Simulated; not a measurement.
# ScF3: biaxial against axial strain, part 2 of 4

Aim: for ScF3, map the energy over biaxial and axial strain.

DFT PBEsol, scalar-relativistic, plane waves, PAW. The steps go on from the part before.

### Step 11. Variant: xc r2scan, pseudopotentials.kind nc, pseudopotentials.accuracy standard, mixing.algorithm anderson, mixing.beta 0.3, mixing.ndim 4, ecutwfc left out

input.yaml reads:

```yaml
crystal:
  lattice:
    - [3.691454, 0.0, 0.0]
    - [0.0, 3.691454, 0.0]
    - [0.0, 0.0, 4.333446]
  atoms:
    - { symbol: Sc, position: [0.0, 0.0, 0.0] }
    - { symbol: F, position: [0.5, 0.0, 0.0] }
    - { symbol: F, position: [0.0, 0.5, 0.0] }
    - { symbol: F, position: [0.0, 0.0, 0.5] }
kpoints:
  mp_grid: { grid: [6, 6, 6] }
hamiltonian:
  xc: r2scan
  pseudopotentials: { kind: nc, accuracy: standard }
scf:
  occupations: { method: gaussian, width: 0.05 }
  mixing: { algorithm: anderson, beta: 0.3, ndim: 4 }
output:
  forces: true
  eigenvalues: true
  stress: true
```

Run with:

```
$ dft run input.yaml --threads 1 --pin off --max-ram 1228MiB --backend cpu --events-out ev --progress --plain --runs-dir out
```

The log of the run (excerpt; [...] marks lines left out):

```text
Warning: hamiltonian.xc reads the kinetic-energy density τ on the library's norm-conserving files, and those of Sc, F were made for PBE. This build holds files of Sc, F that were made for r²SCAN, which a deck under this functional can read where it names no table [...]
Warning: RAYON_NUM_THREADS=1 ignored (pool sized by the plan → 1); use --threads N
[...]
Pseudopotentials: kind: nc
Pseudopotential: Sc, nc, valence charge 11, recommended cutoff 1061.244064 eV (normal), Sc.nc.paw (PseudoDojo's, or run here from an input of PseudoDojo's; its table is named by hamiltonian.pseudopotentials.accuracy)
[...]
  atom   2  F      0.00000000     0.00000000     0.00000000
  atom   3  F      0.00000000    -0.00000000     0.00000000
  atom   4  F      0.00000000    -0.00000000     0.00000000
[...]
--- Stress (GPa, compression-positive) ---
       34.575104       0.000000       0.000000
        0.000000      34.575104       0.000000
        0.000000       0.000000     -13.127146
  P = ⅓ Tr σ = 18.6744 GPa (186.744 kbar)
--- Band table (eV; the first three rows and the last of 40) ---
  k-point 0: bands = ["-47.3320", "-25.1655", "-25.1655", "-24.7252", "-22.7781", "-22.6580", "-20.2253", "-2.3503", "-2.1040", "-2.1040", "-1.5281", "-1.2067", "-1.2067", "-0.0894", "0.5475", "0.5475", "7.5922", "7.6519", "7.6519", "8.1382"]
[...]
```

Run time: 32 s. Hardware: 1 thread of an Arm CPU, shared host; peak memory 0.69 GiB.

| run | ending | energy change | pressure (GPa) | gap (eV) | force (eV/Å) | cycles | time |
| --- | --- | --- | --- | --- | --- | --- | --- |
| step 10 | converged | - | 17.9 | 6.04 | 0.00 | 7 | 3 s |
| variant | converged | not comparable | 18.7 | 7.02 | 0.00 | 15 | 32 s |

A change of functional and potentials puts the total energy on another scale; the pressure goes from 17.9 to 18.7 GPa and the gap on the mesh goes from 6.04 to 7.02 eV. The cutoff changed too. Cost: 15 SCF cycles against 7, 32 s against 3 s.

### Step 12. At p = 0.000, q = -0.080

input.yaml reads:

```yaml
crystal:
  lattice:
    - [4.01245, 0.0, 0.0]
    - [0.0, 4.01245, 0.0]
    - [0.0, 0.0, 3.691454]
  atoms:
    - { symbol: Sc, position: [0.0, 0.0, 0.0] }
    - { symbol: F, position: [0.5, 0.0, 0.0] }
    - { symbol: F, position: [0.0, 0.5, 0.0] }
    - { symbol: F, position: [0.0, 0.0, 0.5] }
basis:
  ecutwfc: 420
kpoints:
  mp_grid: { grid: [6, 6, 6] }
hamiltonian:
  xc: pbesol
scf:
  occupations: { method: gaussian, width: 0.05 }
output:
  forces: true
  stress: true
  eigenvalues: true
  write_density: true
  write_potential: true
  elf: true
  volumetric_format: npy
```

Run with:

```
$ dft run input.yaml --threads 1 --pin off --max-ram 1228MiB --backend cpu --events-out ev --progress --plain --runs-dir out
```

The log of the run (excerpt; [...] marks lines left out):

```text
[...]
SCF converged after 7 iterations
Free energy (F): -4519.728680 eV
[...]
E sigma→0 (E₀):  -4519.728680 eV
Fermi energy:    3.843282 eV
[...]
--- Forces (eV/Å), atoms counted from 1 ---
  atom   1  Sc     0.00000000     0.00000000     0.00000000
  atom   2  F      0.00000000    -0.00000000    -0.00000000
  atom   3  F      0.00000000    -0.00000000     0.00000000
[...]
--- Stress (GPa, compression-positive) ---
        2.439173       0.000000       0.000000
        0.000000       2.439173       0.000000
        0.000000       0.000000      32.420543
  P = ⅓ Tr σ = 12.4330 GPa (124.330 kbar)
--- Band table (eV; the first three rows and the last of 40) ---
  k-point 0: bands = ["-44.7569", "-23.8799", "-23.5253", "-23.5253", "-20.4588", "-19.2094", "-19.0423", "-1.6663", "-1.6663", "-1.2545", "-0.4934", "-0.4934", "-0.0435", "0.0785", "0.0798", "0.0798", "7.0578", "7.0578", "7.1066", "8.3455"]
[...]
```

Wall time 4.5 s (1 thread of an Arm CPU, shared host); peak memory 0.31 GiB.

Density in a lattice plane of the grid's cell (edges 4.01 and 3.69 Å, at 0.000 of the third edge), which holds Sc and F.

Ten even steps from ' ' (0.01 e/Å³) to '@' (13.47 e/Å³):
```
++++==::..        ::==##%%##==::        ..::==++
==----..          ..::--==--::..          ..----
::::..                ......                ..::
                                                
                                                
......                                      ....
==--::..                                  ..::--
%%**==::                                  ::==**
@@%%++::..                              ..::++%%
%%**==::                                  ::==**
==--::..                                  ..::--
......                                      ....
                                                
                                                
::::..                ......                ..::
==----..          ..::--==--::..          ..----
++++==::..        ::==##%%##==::        ..::==++
++++==--..      ..::++%%@@%%++::..      ..--==++
```
Columns run along the first of these edges and rows up along the second, over one cell in 24 and 18 even steps from the bottom left corner. Atoms in the plane (fractional): Sc at (0.00, 0.00), F at (0.50, 0.00), F at (0.00, 0.50).

ELF in the same plane.

Ten even steps from ' ' (0.00) to '@' (0.81):
```
::==##%%##==..==@@@@@@######@@@@@@==..==##%%##==
##%%%%%%**::..--%%@@@@@@@@@@@@@@%%--..::**%%%%%%
%%%%##++--....::**%%@@@@@@@@@@%%**::....--++##%%
====--::..    ..--**##%%%%%%##**--..    ..::--==
------::....    ..--==++**++==--..    ....::----
%%%%%%##++--..      ..::::::..      ..--++##%%%%
@@@@@@@@%%**--..                  ..--**%%@@@@@@
**##@@@@@@%%++::                  ::++%%@@@@@@##
++**%%@@@@%%**--                  --**%%@@@@%%**
**##@@@@@@%%++::                  ::++%%@@@@@@##
@@@@@@@@%%**--..                  ..--**%%@@@@@@
%%%%%%##++--..      ..::::::..      ..--++##%%%%
------::....    ..--==++**++==--..    ....::----
====--::..    ..--**##%%%%%%##**--..    ..::--==
%%%%##++--....::**%%@@@@@@@@@@%%**::....--++##%%
##%%%%%%**::..--%%@@@@@@@@@@@@@@%%--..::**%%%%%%
::==##%%##==..==@@@@@@######@@@@@@==..==##%%##==
  ..++%%%%==::==@@@@%%**++**%%@@@@==::==%%%%++..
```
Columns run along the first of these edges and rows up along the second, over one cell in 24 and 18 even steps from the bottom left corner. Atoms in the plane (fractional): Sc at (0.00, 0.00), F at (0.50, 0.00), F at (0.00, 0.50).

Both are smooth fields of the valence electrons: close to the nuclei they are not physical.

The highest ELF values outside the cores: 0.82 in the shell around F, 0.6 Å from F; 0.81 beside F, off the lines to its neighbours, 0.6 Å from F.

### Step 13. p = 0.000, q = 0.080

input.yaml: that of step 12 with these lines changed.

```diff
@@ -4,3 +4,3 @@
     - [0.0, 4.01245, 0.0]
-    - [0.0, 0.0, 3.691454]
+    - [0.0, 0.0, 4.333446]
   atoms:
@@ -22,5 +22 @@
   eigenvalues: true
-  write_density: true
-  write_potential: true
-  elf: true
-  volumetric_format: npy
```

Run with:

```
$ dft run input.yaml --threads 1 --pin off --max-ram 1228MiB --backend cpu --events-out ev --progress --plain --runs-dir out
```

The log of the run (excerpt; [...] marks lines left out):

```text
Warning: RAYON_NUM_THREADS=1 ignored (pool sized by the plan → 1); use --threads N
[...]
[... 4 set-up lines as earlier in the session ...]
[...]
Crystal: 4 atoms, lattice volume = 69.767 Å³
[...]
--- Stress (GPa, compression-positive) ---
       -0.678704       0.000000       0.000000
        0.000000      -0.678704       0.000000
        0.000000       0.000000     -13.297366
  P = ⅓ Tr σ = -4.8849 GPa (-48.849 kbar)
--- Band table (eV; the first three rows and the last of 40) ---
  k-point 0: bands = ["-47.0898", "-25.8541", "-25.8541", "-25.7244", "-21.0137", "-20.8279", "-19.7096", "-2.7537", "-2.7537", "-2.5851", "-1.7372", "-1.6977", "-1.6977", "-1.2732", "-0.7919", "-0.7919", "4.9916", "5.0308", "5.0308", "6.0905"]
[...]
```

Run time: 3.7 s. Hardware: 1 thread of an Arm CPU, shared host; peak memory 0.33 GiB.

### Step 14. Changed: n_extra_bands 32

input.yaml: that of step 13 with these lines changed.

```diff
@@ -18,5 +18,6 @@
   occupations: { method: gaussian, width: 0.05 }
+  n_extra_bands: 32
 output:
   forces: true
+  eigenvalues: true
   stress: true
-  eigenvalues: true
```

Run with:

```
$ dft run input.yaml --threads 1 --pin off --max-ram 1228MiB --backend cpu --events-out ev --progress --plain --runs-dir out
```

The log of the run (excerpt; [...] marks lines left out):

```text
Warning: RAYON_NUM_THREADS=1 ignored (pool sized by the plan → 1); use --threads N
scf.n_extra_bands = 32 over 16 filled bands (N_el = 32.0): the run solves 48 bands
[...]
[... 4 set-up lines as earlier in the session ...]
[...]
Crystal: 4 atoms, lattice volume = 69.767 Å³
[...]
--- Forces (eV/Å), atoms counted from 1 ---
  atom   1  Sc    -0.00000000    -0.00000000     0.00000000
  atom   2  F     -0.00000000     0.00000000     0.00000000
  atom   3  F      0.00000000     0.00000000     0.00000000
  atom   4  F      0.00000000    -0.00000000     0.00000000
[...]
--- Stress (GPa, compression-positive) ---
       -0.677894       0.000000       0.000000
        0.000000      -0.677894       0.000000
        0.000000       0.000000     -13.297003
  P = ⅓ Tr σ = -4.8843 GPa (-48.843 kbar)
--- Band table (eV; the first three rows and the last of 40) ---
[...]
```

Wall time 6.4 s (1 thread of an Arm CPU, shared host); peak memory 0.38 GiB.

| run | ending | energy change | pressure (GPa) | gap (eV) | force (eV/Å) | cycles | time |
| --- | --- | --- | --- | --- | --- | --- | --- |
| step 13 | converged | 0 | -4.9 | 5.61 | 0.00 | 7 | 3.7 s |
| variant | converged | 0.0 meV/atom | -4.9 | 5.61 | 0.00 | 6 | 6.4 s |

The changed band count doesn't alter the result here (within 0.5 meV/atom). Cost: 6 SCF cycles against 7, 6.4 s against 3.7 s.

### Step 15. At p = 0.080, q = -0.080

input.yaml: that of step 13 with these lines changed.

```diff
@@ -2,5 +2,5 @@
   lattice:
-    - [4.01245, 0.0, 0.0]
-    - [0.0, 4.01245, 0.0]
-    - [0.0, 0.0, 4.333446]
+    - [4.333446, 0.0, 0.0]
+    - [0.0, 4.333446, 0.0]
+    - [0.0, 0.0, 3.691454]
   atoms:
```

Run with:

```
$ dft run input.yaml --threads 1 --pin off --max-ram 1228MiB --backend cpu --events-out ev --progress --plain --runs-dir out
```

The log of the run (excerpt; [...] marks lines left out):

```text
[...]
SCF converged after 7 iterations
Free energy (F): -4519.307225 eV
[...]
E sigma→0 (E₀):  -4519.307225 eV
Fermi energy:    2.350100 eV
[...]
--- Forces (eV/Å), atoms counted from 1 ---
  atom   1  Sc    -0.00000000    -0.00000000     0.00000000
  atom   2  F     -0.00000000     0.00000000     0.00000000
  atom   3  F      0.00000000     0.00000000     0.00000000
[...]
--- Stress (GPa, compression-positive) ---
      -13.247082       0.000000       0.000000
        0.000000     -13.247082       0.000000
        0.000000       0.000000      25.187029
  P = ⅓ Tr σ = -0.4357 GPa (-4.357 kbar)
--- Band table (eV; the first three rows and the last of 40) ---
  k-point 0: bands = ["-47.0413", "-26.1295", "-25.6510", "-25.6510", "-22.3002", "-19.7770", "-19.6418", "-3.3446", "-3.3446", "-3.0002", "-1.6225", "-1.6225", "-0.8451", "-0.7586", "-0.7586", "-0.6601", "5.0175", "5.0175", "5.1006", "6.0967"]
[...]
```

Run time: 3.3 s. Hardware: 1 thread of an Arm CPU, shared host; peak memory 0.33 GiB.

### Step 16. p = 0.080, q = 0.000

input.yaml: that of step 15 with these lines changed.

```diff
@@ -4,3 +4,3 @@
     - [0.0, 4.333446, 0.0]
-    - [0.0, 0.0, 3.691454]
+    - [0.0, 0.0, 4.01245]
   atoms:
@@ -22 +22,5 @@
   eigenvalues: true
+  write_density: true
+  write_potential: true
+  elf: true
+  volumetric_format: npy
```

Run with:

```
$ dft run input.yaml --threads 1 --pin off --max-ram 1228MiB --backend cpu --events-out ev --progress --plain --runs-dir out
```

The log of the run (excerpt; [...] marks lines left out):

```text
[...]
WARN: The input density's exchange-correlation potential varies sharply where the density is thin. Do not read a vacuum level from v_tot or v_xc, or from such a field of the output density. On a cell that repeats whose density bears no net charge and no dipole along the vacuum's axis use [...]
SCF converged after 7 iterations
Free energy (F): -4519.680745 eV
[...]
E sigma→0 (E₀):  -4519.680745 eV
Fermi energy:    1.485296 eV
[...]
--- Forces (eV/Å), atoms counted from 1 ---
  atom   1  Sc    -0.00000000     0.00000000     0.00000000
[...]
  atom   3  F      0.00000000     0.00000000     0.00000000
  atom   4  F     -0.00000000    -0.00000000     0.00000000
[...]
--- Stress (GPa, compression-positive) ---
      -13.280422       0.000000       0.000000
        0.000000     -13.280422       0.000000
        0.000000       0.000000      -1.737230
  P = ⅓ Tr σ = -9.4327 GPa (-94.327 kbar)
--- Band table (eV; the first three rows and the last of 40) ---
  k-point 0: bands = ["-48.1404", "-26.8903", "-26.7631", "-26.7631", "-21.7331", "-20.5613", "-20.4332", "-3.4271", "-3.1600", "-3.1600", "-2.2156", "-2.2156", "-1.6441", "-1.5386", "-1.5386", "-1.4929", "4.0813", "4.0813", "4.1162", "5.0639"]
[...]
```

Run time: 4.8 s. Hardware: 1 thread of an Arm CPU, shared host; peak memory 0.33 GiB.

Density in a lattice plane of the grid's cell (edges 4.33 and 4.01 Å, at 0.000 of the third edge), which holds Sc and F.

Values in e/Å³, 12 rows by 12 columns:
```
 6.33  4.47  1.21  0.31  0.83  3.77  7.83  3.77  0.83  0.31  1.21  4.47
 2.47  1.49  0.38  0.15  0.32  0.91  1.57  0.91  0.32  0.15  0.38  1.49
 0.62  0.41  0.17  0.08  0.10  0.18  0.24  0.18  0.10  0.08  0.17  0.41
 1.50  0.92  0.30  0.08  0.04  0.04  0.04  0.04  0.04  0.08  0.30  0.92
 7.79  3.88  0.76  0.13  0.03  0.01  0.01  0.01  0.03  0.13  0.76  3.88
13.34  6.73  1.12  0.16  0.03  0.01  0.01  0.01  0.03  0.16  1.12  6.73
 7.79  3.88  0.76  0.13  0.03  0.01  0.01  0.01  0.03  0.13  0.76  3.88
 1.50  0.92  0.30  0.08  0.04  0.04  0.04  0.04  0.04  0.08  0.30  0.92
 0.62  0.41  0.17  0.08  0.10  0.18  0.24  0.18  0.10  0.08  0.17  0.41
 2.47  1.49  0.38  0.15  0.32  0.91  1.57  0.91  0.32  0.15  0.38  1.49
 6.33  4.47  1.21  0.31  0.83  3.77  7.83  3.77  0.83  0.31  1.21  4.47
 7.23  6.11  1.89  0.42  1.28  6.83 13.95  6.83  1.28  0.42  1.89  6.11
```
Columns run along the first of these edges and rows up along the second, over one cell in 12 and 12 even steps from the bottom left corner. Atoms in the plane (fractional): Sc at (0.00, 0.00), F at (0.50, 0.00), F at (0.00, 0.50).

ELF in the same plane.

Values, 12 rows by 12 columns:
```
0.46 0.70 0.53 0.14 0.67 0.79 0.71 0.79 0.67 0.14 0.53 0.70
0.65 0.56 0.20 0.07 0.48 0.75 0.80 0.75 0.48 0.07 0.20 0.56
0.18 0.14 0.07 0.03 0.16 0.47 0.57 0.47 0.16 0.03 0.07 0.14
0.76 0.71 0.47 0.10 0.02 0.08 0.18 0.08 0.02 0.10 0.47 0.71
0.69 0.79 0.73 0.33 0.03 0.01 0.02 0.01 0.03 0.33 0.73 0.79
0.43 0.74 0.77 0.44 0.06 0.00 0.00 0.00 0.06 0.44 0.77 0.74
0.69 0.79 0.73 0.33 0.03 0.01 0.02 0.01 0.03 0.33 0.73 0.79
0.76 0.71 0.47 0.10 0.02 0.08 0.18 0.08 0.02 0.10 0.47 0.71
0.18 0.14 0.07 0.03 0.16 0.47 0.57 0.47 0.16 0.03 0.07 0.14
0.65 0.56 0.20 0.07 0.48 0.75 0.80 0.75 0.48 0.07 0.20 0.56
0.46 0.70 0.53 0.14 0.67 0.79 0.71 0.79 0.67 0.14 0.53 0.70
0.00 0.51 0.63 0.17 0.71 0.71 0.40 0.71 0.71 0.17 0.63 0.51
```
Columns run along the first of these edges and rows up along the second, over one cell in 12 and 12 even steps from the bottom left corner. Atoms in the plane (fractional): Sc at (0.00, 0.00), F at (0.50, 0.00), F at (0.00, 0.50).

Both are smooth fields of the valence electrons: close to the nuclei they are not physical.

The highest ELF values outside the cores: 0.82 in the shell around F, 0.6 Å from F.

### Step 17. Changing settings: hubbard.sites [{species: Sc, l: d, u_eff: 6.0}], hubbard.double_counting fll

input.yaml: that of step 16 with these lines changed.

```diff
@@ -16,2 +16,3 @@
   xc: pbesol
+  hubbard: { sites: [{ species: Sc, l: d, u_eff: 6.0 }], double_counting: fll }
 scf:
@@ -20,7 +21,3 @@
   forces: true
+  eigenvalues: true
   stress: true
-  eigenvalues: true
-  write_density: true
-  write_potential: true
-  elf: true
-  volumetric_format: npy
```

Run with:

```
$ dft run input.yaml --threads 1 --pin off --max-ram 1228MiB --backend cpu --events-out ev --progress --plain --runs-dir out
```

The log of the run (excerpt; [...] marks lines left out):

```text
Warning: RAYON_NUM_THREADS=1 ignored (pool sized by the plan → 1); use --threads N
Sc: projections on atomic orbitals take those of the free atom [Ne] 3s2 3p6 3d1 4s2, of charge +0.00 (hamiltonian.pseudopotentials.projection_atoms); the dataset's partial waves leave at most 3.7e-7 of an orbital's norm unspanned inside its sphere
[...]
--- Stress (GPa, compression-positive) ---
       -9.914802       0.000000       0.000000
        0.000000      -9.914802       0.000000
        0.000000       0.000000       2.429350
  P = ⅓ Tr σ = -5.8001 GPa (-58.001 kbar)
--- Band table (eV; the first three rows and the last of 40) ---
  k-point 0: bands = ["-49.2308", "-27.8974", "-27.7923", "-27.7923", "-21.2776", "-20.1336", "-19.9100", "-3.2260", "-2.8917", "-2.8917", "-1.8899", "-1.8899", "-1.2845", "-1.1743", "-1.1743", "-1.1215", "5.9014", "5.9014", "5.9256", "5.9891"]
[...]
Occupation matrices written to <dir>
```

It took 5.4 s on 1 thread of an Arm CPU, shared host; peak memory 0.37 GiB.

| run | ending | energy change | pressure (GPa) | gap (eV) | force (eV/Å) | cycles | time |
| --- | --- | --- | --- | --- | --- | --- | --- |
| step 16 | converged | 0 | -9.4 | 5.19 | 0.00 | 7 | 4.8 s |
| variant | converged | +688.4 meV/atom (U changed: no physical gain or loss) | -5.8 | 6.62 | 0.00 | 9 | 5.4 s |

Changing the Hubbard U moves the energy by +688.4 meV/atom, and the pressure goes from -9.4 to -5.8 GPa and the gap on the mesh goes from 5.19 to 6.62 eV. The U term adds an energy of its own, so the shift says nothing about which run is better. U shifts the shell's levels, filled ones down and empty ones up, which widens the gap here.

### Step 18. Point p = 0.080, q = 0.080

input.yaml: that of step 16 with these lines changed.

```diff
@@ -4,3 +4,3 @@
     - [0.0, 4.333446, 0.0]
-    - [0.0, 0.0, 4.01245]
+    - [0.0, 0.0, 4.333446]
   atoms:
```

Run with:

```
$ dft run input.yaml --threads 1 --pin off --max-ram 1228MiB --backend cpu --events-out ev --progress --plain --runs-dir out
```

The log of the run (excerpt; [...] marks lines left out):

```text
[...]
WARN: The input density's exchange-correlation potential varies sharply where the density is thin. Do not read a vacuum level from v_tot or v_xc, or from such a field of the output density. On a cell that repeats whose density bears no net charge and no dipole along the vacuum's axis use [...]
SCF converged after 6 iterations
Free energy (F): -4519.367609 eV
[...]
E sigma→0 (E₀):  -4519.367609 eV
Fermi energy:    0.691029 eV
[...]
--- Forces (eV/Å), atoms counted from 1 ---
  atom   1  Sc    -0.00000000    -0.00000000     0.00000000
[...]
  atom   3  F      0.00000000     0.00000000     0.00000000
  atom   4  F      0.00000000    -0.00000000     0.00000000
[...]
--- Stress (GPa, compression-positive) ---
      -13.174551       0.000000       0.000000
       -0.000000     -13.174551       0.000000
        0.000000       0.000000     -13.174551
  P = ⅓ Tr σ = -13.1746 GPa (-131.746 kbar)
--- Band table (eV; the first three rows and the last of 20) ---
  k-point 0: bands = ["-49.1336", "-27.7443", "-27.7443", "-27.7443", "-21.3757", "-21.1685", "-21.1685", "-3.5203", "-3.5203", "-3.5203", "-2.2848", "-2.2848", "-2.2848", "-2.2387", "-2.2387", "-2.2387", "3.2230", "3.2230", "3.2230", "4.1388"]
[...]
```

It took 2.8 s on 1 thread of an Arm CPU, shared host; peak memory 0.31 GiB.

Density in a lattice plane of the grid's cell (edges 4.33 and 4.33 Å, at 0.000 of the third edge), which holds Sc and F.

Ten even steps from '0' (0.00 e/Å³) to '9' (13.95 e/Å³):
```
543210000136763100001234
332100000013331000000123
111000000001110000000011
000000000000000000000000
000000000000000000000000
000000000000000000000000
110000000000000000000001
331000000000000000000013
763100000000000000000136
985200000000000000000258
763100000000000000000136
331000000000000000000013
110000000000000000000001
000000000000000000000000
000000000000000000000000
000000000000000000000000
111000000001110000000011
332100000013331000000123
543210000136763100001234
554210000248984200001245
```
Columns run along the first of these edges and rows up along the second, over one cell in 24 and 20 even steps from the bottom left corner. Atoms in the plane (fractional): Sc at (0.00, 0.00), F at (0.50, 0.00), F at (0.00, 0.50).

ELF in the same plane.

Values, 12 rows by 12 columns:
```
0.51 0.71 0.52 0.13 0.66 0.79 0.73 0.79 0.66 0.13 0.52 0.71
0.63 0.52 0.16 0.07 0.45 0.73 0.78 0.73 0.45 0.07 0.16 0.52
0.17 0.13 0.07 0.03 0.12 0.37 0.48 0.37 0.12 0.03 0.07 0.13
0.71 0.66 0.45 0.12 0.02 0.05 0.11 0.05 0.02 0.12 0.45 0.66
0.71 0.79 0.73 0.37 0.05 0.00 0.01 0.00 0.05 0.37 0.73 0.79
0.40 0.73 0.78 0.48 0.11 0.01 0.00 0.01 0.11 0.48 0.78 0.73
0.71 0.79 0.73 0.37 0.05 0.00 0.01 0.00 0.05 0.37 0.73 0.79
0.71 0.66 0.45 0.12 0.02 0.05 0.11 0.05 0.02 0.12 0.45 0.66
0.17 0.13 0.07 0.03 0.12 0.37 0.48 0.37 0.12 0.03 0.07 0.13
0.63 0.52 0.16 0.07 0.45 0.73 0.78 0.73 0.45 0.07 0.16 0.52
0.51 0.71 0.52 0.13 0.66 0.79 0.73 0.79 0.66 0.13 0.52 0.71
0.00 0.51 0.63 0.17 0.71 0.71 0.40 0.71 0.71 0.17 0.63 0.51
```
Columns run along the first of these edges and rows up along the second, over one cell in 12 and 12 even steps from the bottom left corner. Atoms in the plane (fractional): Sc at (0.00, 0.00), F at (0.50, 0.00), F at (0.00, 0.50).

Both are smooth fields of the valence electrons: close to the nuclei they are not physical.

Outside the cores ELF peaks at 0.82 in the shell around F, 0.6 Å from F.

(Continued in part 3 of 4.)
